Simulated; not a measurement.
# KMnF3 (Pm-3m): the volume at zero pressure

Aim: the volume at which the pressure of KMnF3 (Pm-3m) vanishes.

Program: an electronic-structure code. Level of theory: DFT PBE, scalar-relativistic, plane waves, PAW. These are calculated values, not measurements.

### Step 1. The structure to begin with

The structure is cubic, space group Pm-3m (No. 221). Conventional cell: a = 4.189 Å, b = 4.189 Å, c = 4.189 Å, α = 90.00°, β = 90.00°, γ = 90.00°. Around K (site symmetry m-3m) lie 12 F at 2.96 Å. Around Mn (site symmetry m-3m) lie 6 F at 2.09 Å. F (site symmetry 4/mmm) is surrounded by 2 Mn at 2.09 Å and 4 K at 2.96 Å.

As a file:

```xyz
5
Lattice="4.1893 0.0000 0.0000 0.0000 4.1893 0.0000 0.0000 0.0000 4.1893" Properties=species:S:1:pos:R:3 pbc="T T T"
K     2.0947    2.0947    2.0947
Mn    0.0000    0.0000    0.0000
F     2.0947    0.0000    0.0000
F     0.0000    2.0947    0.0000
F     0.0000    0.0000    2.0947
```

The moments start at Mn 5.00 μB.

### Step 2. First run, at the start cell

Contents of input.yaml:

```yaml
crystal:
  lattice:
    - [4.1893, 0.0, 0.0]
    - [0.0, 4.1893, 0.0]
    - [0.0, 0.0, 4.1893]
  atoms:
    - { symbol: K, position: [0.5, 0.5, 0.5] }
    - { symbol: Mn, position: [0.0, 0.0, 0.0], spin: 5.0 }
    - { symbol: F, position: [0.5, 0.0, 0.0] }
    - { symbol: F, position: [0.0, 0.5, 0.0] }
    - { symbol: F, position: [0.0, 0.0, 0.5] }
basis:
  ecutwfc: 420
  ecutrho_ratio: 4
kpoints:
  mp_grid: { grid: [8, 8, 8] }
hamiltonian:
  xc: pbe
scf:
  occupations: { method: gaussian, width: 0.05 }
output:
  forces: true
  stress: true
  eigenvalues: true
  populations: true
magnetization:
  spin_polarized: true
```

Run with:

```console
$ dft run input.yaml --threads 2 --pin off --max-ram 5120MiB --backend cpu --events-out ev --progress --plain --runs-dir out
```

What it wrote, shortened:

```text
Warning: RAYON_NUM_THREADS=2 ignored (pool sized by the plan → 2); use --threads N
[...]
Pseudopotentials: kind: paw
Pseudopotential: K, paw, valence charge 9, recommended cutoff 420 eV (normal), K.paw
Pseudopotential: Mn, paw, valence charge 15, recommended cutoff 420 eV (normal), Mn.paw
Pseudopotential: F, paw, valence charge 7, recommended cutoff 420 eV (normal), F.paw
Functional definition: PBE
[...]
Crystal: 5 atoms, lattice volume = 73.523 Å³
Basis set: ecut = 420 eV, 1419 PW (Γ), exchange–correlation on 60×60×60 points (8 copies of the dense FFT grid, shifted against one another)
Bands: 30, of which v1, the nominal top of the filled ones, is band 23 counted from 1 (22 counted from 0)
Symmetry: 48 space group operations
Space group: Pm-3m (ITA 221), of the structure as read, at distance tolerance 4.2e-5 Å
Magnetic group: BNS 221.92 (UNI 1594), of the structure as read, at distance tolerance 4.2e-5 Å
k-points: 35 of 512
[...]
Starting moments: Σ|m| = 5 μB on 1 of 5 sites
[...]
SCF iter   1: F=—  HF=-7874.274365 eV  |F-HF|=—  |Δ(HF+E_count)|=         —  Δρ=1.76e-1 (↑1.20e-1 ↓1.76e-1)  dr2=5.61e1  dr2_m=7.82e-1  M=4.190 μB ∫|m|=4.190 μB  β_m=0.30  ethr=3.10e-3  ⟨swp⟩=6.4  Hψ=9053  notcnv=0
[...]
spin=Collinear: Resta preconditioning applied to the charge; magnetization (m = ρ↑ − ρ↓) channel mixes plain (no charge-response kernel on spin).
[...]
SCF converged after 13 iterations
an eigenvalue changed by more than its tolerance at an iteration that met the thresholds in force, so the SCF went on 2 times, its first undamped step at iteration 12: the last check found none over its tolerance
Magnetization: 5.0000 μB (25.0000 up, 20.0000 down)
Absolute magnetization: 5.0060 μB (∫|ρ↑−ρ↓|, with the PAW one-centre terms)
Spin contamination: 0.0034 ħ² per cell (⟨S²⟩ above its minimum at these occupations)
Per-site moments (μB) at R_I (Å): [(0.0006223831066256701, 1.2219415058502314), (4.159622534334877, 0.8640431250000001), (0.07931960196813063, 0.8640431250000001), (0.07931960196813219, 0.8640431250000001), (0.07931960196813234, 0.8640431250000001)]
Free energy (F): -7866.131630 eV
[...]
E sigma→0 (E₀):  -7866.131630 eV
Fermi energy:    8.131424 eV
[...]
--- Forces (eV/Å), atoms counted from 1 ---
  atom   1  K      0.00000000     0.00000000     0.00000000
  atom   2  Mn     0.00000000    -0.00000000    -0.00000000
  atom   3  F      0.00000000    -0.00000000     0.00000000
  atom   4  F      0.00000000    -0.00000000    -0.00000000
  atom   5  F      0.00000000     0.00000000    -0.00000000
[...]
--- Stress (GPa, compression-positive) ---
        3.069145       0.000000       0.000000
       -0.000000       3.069145       0.000000
        0.000000      -0.000000       3.069145
  P = ⅓ Tr σ = 3.0691 GPa (30.691 kbar)
--- Band table (eV; the first three rows and the last of 70) ---
[...]
--- Löwdin populations: 5 sites ---
  site symbol       q [e]    m [muB]
     0      K      8.1779     0.0021
     1     Mn     13.6315     4.7020
     2      F      7.6777     0.0919
     3      F      7.6777     0.0919
     4      F      7.6777     0.0919
  spilling = 0.003498 (of n_electrons = 45.000000)
```

Run time: 4.2 s. Hardware: 2 threads of AMD EPYC 9R45 (Zen 5), shared host; peak memory 0.47 GiB.

This gives: volume 14.705 Å³/atom, pressure 3.07 GPa, mesh gap 1.24 eV, moments in the atoms' spheres Mn 4.16; F 0.08 μB.

### Step 3. A new volume, run 2

Edit input.yaml of step 2 so:

```diff
@@ -2,8 +2,8 @@
   lattice:
-    - [4.1893, 0.0, 0.0]
-    - [0.0, 4.1893, 0.0]
-    - [0.0, 0.0, 4.1893]
+    - [4.2176796922, 0.0, 0.0]
+    - [0.0, 4.2176796922, 0.0]
+    - [0.0, 0.0, 4.2176796922]
   atoms:
     - { symbol: K, position: [0.5, 0.5, 0.5] }
-    - { symbol: Mn, position: [0.0, 0.0, 0.0], spin: 5.0 }
+    - { symbol: Mn, position: [0.0, 0.0, 0.0], spin: 4.58 }
     - { symbol: F, position: [0.5, 0.0, 0.0] }
```

Run with:

```console
$ dft run input.yaml --threads 2 --pin off --max-ram 5120MiB --backend cpu --events-out ev --progress --plain --runs-dir out
```

What it wrote:

```text
Warning: RAYON_NUM_THREADS=2 ignored (pool sized by the plan → 2); use --threads N
Engine: dft, x86_64-unknown-linux-gnu
Pseudopotentials: kind: paw
Pseudopotential: K, paw, valence charge 9, recommended cutoff 420 eV (normal), K.paw
Pseudopotential: Mn, paw, valence charge 15, recommended cutoff 420 eV (normal), Mn.paw
Pseudopotential: F, paw, valence charge 7, recommended cutoff 420 eV (normal), F.paw
Functional definition: PBE
  parameter kappa = 0.804
  parameter beta = 0.06672455060314922
  exchange = pbe_x(kappa = kappa, mu = beta*pi^2/3)
  correlation = pbe_c(beta = beta)
Crystal: 5 atoms, lattice volume = 75.028 Å³
Basis set: ecut = 420 eV, 1419 PW (Γ), exchange–correlation on 60×60×60 points (8 copies of the dense FFT grid, shifted against one another)
Bands: 30, of which v1, the nominal top of the filled ones, is band 23 counted from 1 (22 counted from 0)
Symmetry: 48 space group operations
Space group: Pm-3m (ITA 221), of the structure as read, at distance tolerance 4.2e-5 Å
Magnetic group: BNS 221.92 (UNI 1594), of the structure as read, at distance tolerance 4.2e-5 Å
k-points: 35 of 512
Non-local potential: K, projectors of the file, l = 0: 3, l = 1: 2, l = 2: 2
Non-local potential: Mn, projectors of the file, l = 0: 3, l = 1: 2, l = 2: 3, l = 3: 1
Non-local potential: F, projectors of the file, l = 0: 2, l = 1: 2, l = 2: 1
PAW form: soft (Blöchl's): semilocal exchange-correlation on the pseudo side does not see the compensation charge
PAW one-centre angular grid: K, 110 points (default); XC on 64 Gauss nodes
PAW one-centre angular grid: Mn, 590 points (default); XC on 64 Gauss nodes
PAW one-centre angular grid: F, 110 points (default); XC on 64 Gauss nodes
Initial density: superposition of atomic densities (chi_scale 0.1, normalization cell, long waves kept (reshape's long-wave potential 0.00 eV rms))
Starting moments: Σ|m| = 4.58 μB on 1 of 5 sites
Initial wavefunctions: pseudopotential atomic-orbital guess
Functional: x = pbe(κ = 0.804, μ = 0.2195149727645171), c = pbe(β = 0.06672455060314922)
SCF iter   1: F=—  HF=-7874.224905 eV  |F-HF|=—  |Δ(HF+E_count)|=         —  Δρ=1.66e-1 (↑1.30e-1 ↓1.66e-1)  dr2=5.85e1  dr2_m=3.55e-1  M=4.166 μB ∫|m|=4.166 μB  β_m=0.30  ethr=3.10e-3  ⟨swp⟩=6.4  Hψ=9063  notcnv=0
Mixer restart at iter 1: flushing history
preconditioner: auto → Resta (q_TF=auto, 2.505 Å⁻¹)  ε∞=5.2  [insulator: Δε(μ)=0.133 eV  Ē_g=12.403 eV  σ=0.050 eV  W_gap=0.75  n_scr=18 (ndim 8)  ℏωp=25.4 eV  f_vac=0.015  D(μ)=1.26/eV (n_scr^D=6)  ε∞_Penn≈5.2]
spin=Collinear: Resta preconditioning applied to the charge; magnetization (m = ρ↑ − ρ↓) channel mixes plain (no charge-response kernel on spin).
SCF iter   2: F=—  HF=-7867.195048 eV  |F-HF|=—  |Δ(HF+E_count)|=    7.03e0  Δρ=4.98e-2 (↑4.98e-2 ↓2.34e-2)  dr2=2.81e0  dr2_m=5.48e-1  M=5.000 μB ∫|m|=5.000 μB  β_m=0.32  ethr=3.10e-3  ⟨swp⟩=3.8  Hψ=5260  notcnv=0  defer=189
SCF iter   3: F=—  HF=-7866.546336 eV  |F-HF|=—  |Δ(HF+E_count)|=   6.49e-1  Δρ=2.92e-2 (↑2.92e-2 ↓1.67e-2)  dr2=1.08e0  dr2_m=2.04e-1  M=5.000 μB ∫|m|=5.003 μB  β_m=0.57  ethr=3.10e-3  ⟨swp⟩=2.1  Hψ=3170  notcnv=0  defer=198
SCF iter   4: F=—  HF=-7866.134286 eV  |F-HF|=—  |Δ(HF+E_count)|=   4.12e-1  Δρ=6.03e-3 (↑5.50e-3 ↓6.03e-3)  dr2=6.75e-2  dr2_m=9.45e-4  M=5.000 μB ∫|m|=5.007 μB  β_m=0.78  ethr=2.41e-3  ⟨swp⟩=3.0  Hψ=4494  notcnv=0  defer=192
SCF iter   5: F=—  HF=-7866.153864 eV  |F-HF|=—  |Δ(HF+E_count)|=   1.96e-2  Δρ=2.65e-3 (↑1.67e-3 ↓2.65e-3)  dr2=1.11e-2  dr2_m=3.36e-4  M=5.000 μB ∫|m|=5.007 μB  β_m=0.85  ethr=1.50e-4  ⟨swp⟩=3.0  Hψ=4099  notcnv=0  defer=183
SCF iter   6: F=—  HF=-7866.154042 eV  |F-HF|=—  |Δ(HF+E_count)|=   1.78e-4  Δρ=8.83e-4 (↑7.84e-4 ↓8.83e-4)  dr2=1.52e-3  dr2_m=2.85e-5  M=5.000 μB ∫|m|=5.006 μB  β_m=0.76  ethr=2.47e-5  ⟨swp⟩=2.4  Hψ=3643  notcnv=0  defer=183
SCF iter   7: F=—  HF=-7866.153697 eV  |F-HF|=—  |Δ(HF+E_count)|=   3.45e-4  Δρ=5.04e-4 (↑5.04e-4 ↓3.68e-4)  dr2=2.32e-4  dr2_m=7.84e-5  M=5.000 μB ∫|m|=5.006 μB  β_m=0.88  ethr=3.37e-6  ⟨swp⟩=2.0  Hψ=3866  notcnv=0  defer=183
SCF iter   8: F=—  HF=-7866.153760 eV  |F-HF|=—  |Δ(HF+E_count)|=   6.27e-5  Δρ=5.84e-5 (↑5.84e-5 ↓4.42e-5)  dr2=7.34e-6  dr2_m=5.71e-7  M=5.000 μB ∫|m|=5.006 μB  β_m=0.90  ethr=5.16e-7  ⟨swp⟩=2.3  Hψ=3466  notcnv=0  defer=183
SCF iter   9: F=—  HF=-7866.153669 eV  |F-HF|=—  |Δ(HF+E_count)|=   9.02e-5  Δρ=2.63e-5 (↑2.63e-5 ↓2.16e-5)  dr2=1.52e-6  dr2_m=4.93e-8  M=5.000 μB ∫|m|=5.006 μB  β_m=0.95  ethr=1.63e-8  ⟨swp⟩=2.0  Hψ=3614  notcnv=0  defer=183
SCF iter  10: F=—  HF=-7866.153669 eV  |F-HF|=—  |Δ(HF+E_count)|=   2.11e-7  Δρ=1.13e-5 (↑1.13e-5 ↓4.83e-6)  dr2=7.47e-8  dr2_m=2.28e-8  M=5.000 μB ∫|m|=5.006 μB  β_m=0.98  ethr=3.38e-9  ⟨swp⟩=2.6  Hψ=3542  notcnv=0  defer=183
iter 11 met the thresholds in force, and the SCF goes on: an eigenvalue changes by 0.13 meV, over its tolerance of 0.06 meV (output.eigenvalues, Limitations)
SCF iter  11: F=-7866.153669 eV  HF=-7866.153669 eV  |F-HF|=6.21e-9  |Δ(HF+E_count)|=   8.76e-8  Δρ=1.35e-6 (↑1.35e-6 ↓1.21e-6)  dr2=4.47e-9  dr2_m=2.48e-10  M=5.000 μB ∫|m|=5.006 μB  β_m=0.99  ethr=1.66e-10  ⟨swp⟩=8.4  Hψ=9048  notcnv=0
SCF iter  12: F=-7866.153669 eV  HF=-7866.153669 eV  |F-HF|=7.75e-10  |Δ(HF+E_count)|=   6.54e-9  Δρ=4.04e-7 (↑4.04e-7 ↓3.45e-7)  dr2=5.52e-10  dr2_m=2.35e-12  M=5.000 μB ∫|m|=5.006 μB  ethr=9.93e-12  ⟨swp⟩=1.0  Hψ=5394  notcnv=0
SCF 1 converged in 12 iterations: F = -7866.153669 eV  dr2 = 5.52e-10
SCF converged after 12 iterations
an eigenvalue changed by more than its tolerance at an iteration that met the thresholds in force, so the SCF went on 1 time: the last check found none over its tolerance
Magnetization: 5.0000 μB (25.0000 up, 20.0000 down)
Absolute magnetization: 5.0061 μB (∫|ρ↑−ρ↓|, with the PAW one-centre terms)
Spin contamination: 0.0035 ħ² per cell (⟨S²⟩ above its minimum at these occupations)
Per-site moments (μB) at R_I (Å): [(0.0005537001317638589, 1.230219338381307), (4.176368889095692, 0.86989643651625), (0.07724297794516054, 0.86989643651625), (0.07724297794516043, 0.86989643651625), (0.07724297794516005, 0.86989643651625)]
Free energy (F): -7866.153669 eV
Harris-Foulkes:  -7866.153669 eV  (|F-HF|=7.75e-10)
Internal energy: -7866.153669 eV  (E = F + TS)
E sigma→0 (E₀):  -7866.153669 eV
Fermi energy:    7.794631 eV
--- Per-component energies (eV) ---
  E_band       = -529.161160
  E_kinetic    = 1172.846028
  E_local      = -4992.194467  (includes V_loc(G=0)·N_el)
  E_nonlocal   = 489.956453
  E_hartree    = 1976.897809
  E_xc         = -485.613649
  E_vxc        = -613.517418  (∫ρ·V_xc dr)
  E_paw        = -2692.955701  (= ΣΔE_a)
  E_vpaw       = -540.054490  (= ΣTr[D̂ρ^β])
  E_aug_tail   = 0.006122  (compensation charges beyond the density's cutoff)
  E_ewald      = -3335.096263
  E_smearing   = -0.000000  (= −TS)
  E_closure    = -0.000000  (closes the sum)
  Σ components = -7866.153669   (vs F -7866.153669, Δ=0.00e0)
--- Forces (eV/Å), atoms counted from 1 ---
  atom   1  K      0.00000000     0.00000000     0.00000000
  atom   2  Mn    -0.00000000     0.00000000     0.00000000
  atom   3  F     -0.00000000    -0.00000000     0.00000000
  atom   4  F      0.00000000     0.00000000     0.00000000
  atom   5  F      0.00000000     0.00000000     0.00000000
  max |Σ_I F_I| component: 3.57e-29 eV/Å
--- Stress (GPa, compression-positive) ---
        1.602392       0.000000       0.000000
        0.000000       1.602392       0.000000
        0.000000       0.000000       1.602392
  P = ⅓ Tr σ = 1.6024 GPa (16.024 kbar)
--- Band table (eV; the first three rows and the last of 70) ---
  k-point 0 ↑: bands = ["-74.3178", "-43.0980", "-43.0980", "-43.0980", "-23.4910", "-17.3494", "-16.9453", "-16.9453", "-6.9625", "-6.9625", "-6.9625", "0.3447", "0.3447", "0.3447", "1.9060", "1.9060", "1.9060", "2.0572", "2.0572", "2.0572", "4.4826", "4.4826", "4.4826", "5.1028", "5.1028", "8.4330", "12.3897", "12.3897", "14.6127", "14.6127"]
[... 3 lines left out ...]
--- Löwdin populations: 5 sites ---
  site symbol       q [e]    m [muB]
     0      K      8.1781     0.0020
     1     Mn     13.6251     4.7103
     2      F      7.6796     0.0893
     3      F      7.6796     0.0893
     4      F      7.6796     0.0893
  spilling = 0.003513 (of n_electrons = 45.000000)
```

Run time: 4 s. Hardware: 2 threads of AMD EPYC 9R45 (Zen 5), shared host; peak memory 0.48 GiB.

Result: volume 15.006 Å³/atom, pressure 1.60 GPa, mesh gap 1.28 eV, moments in the atoms' spheres Mn 4.18; F 0.08 μB.

(Part 1 of 2 ends here.)
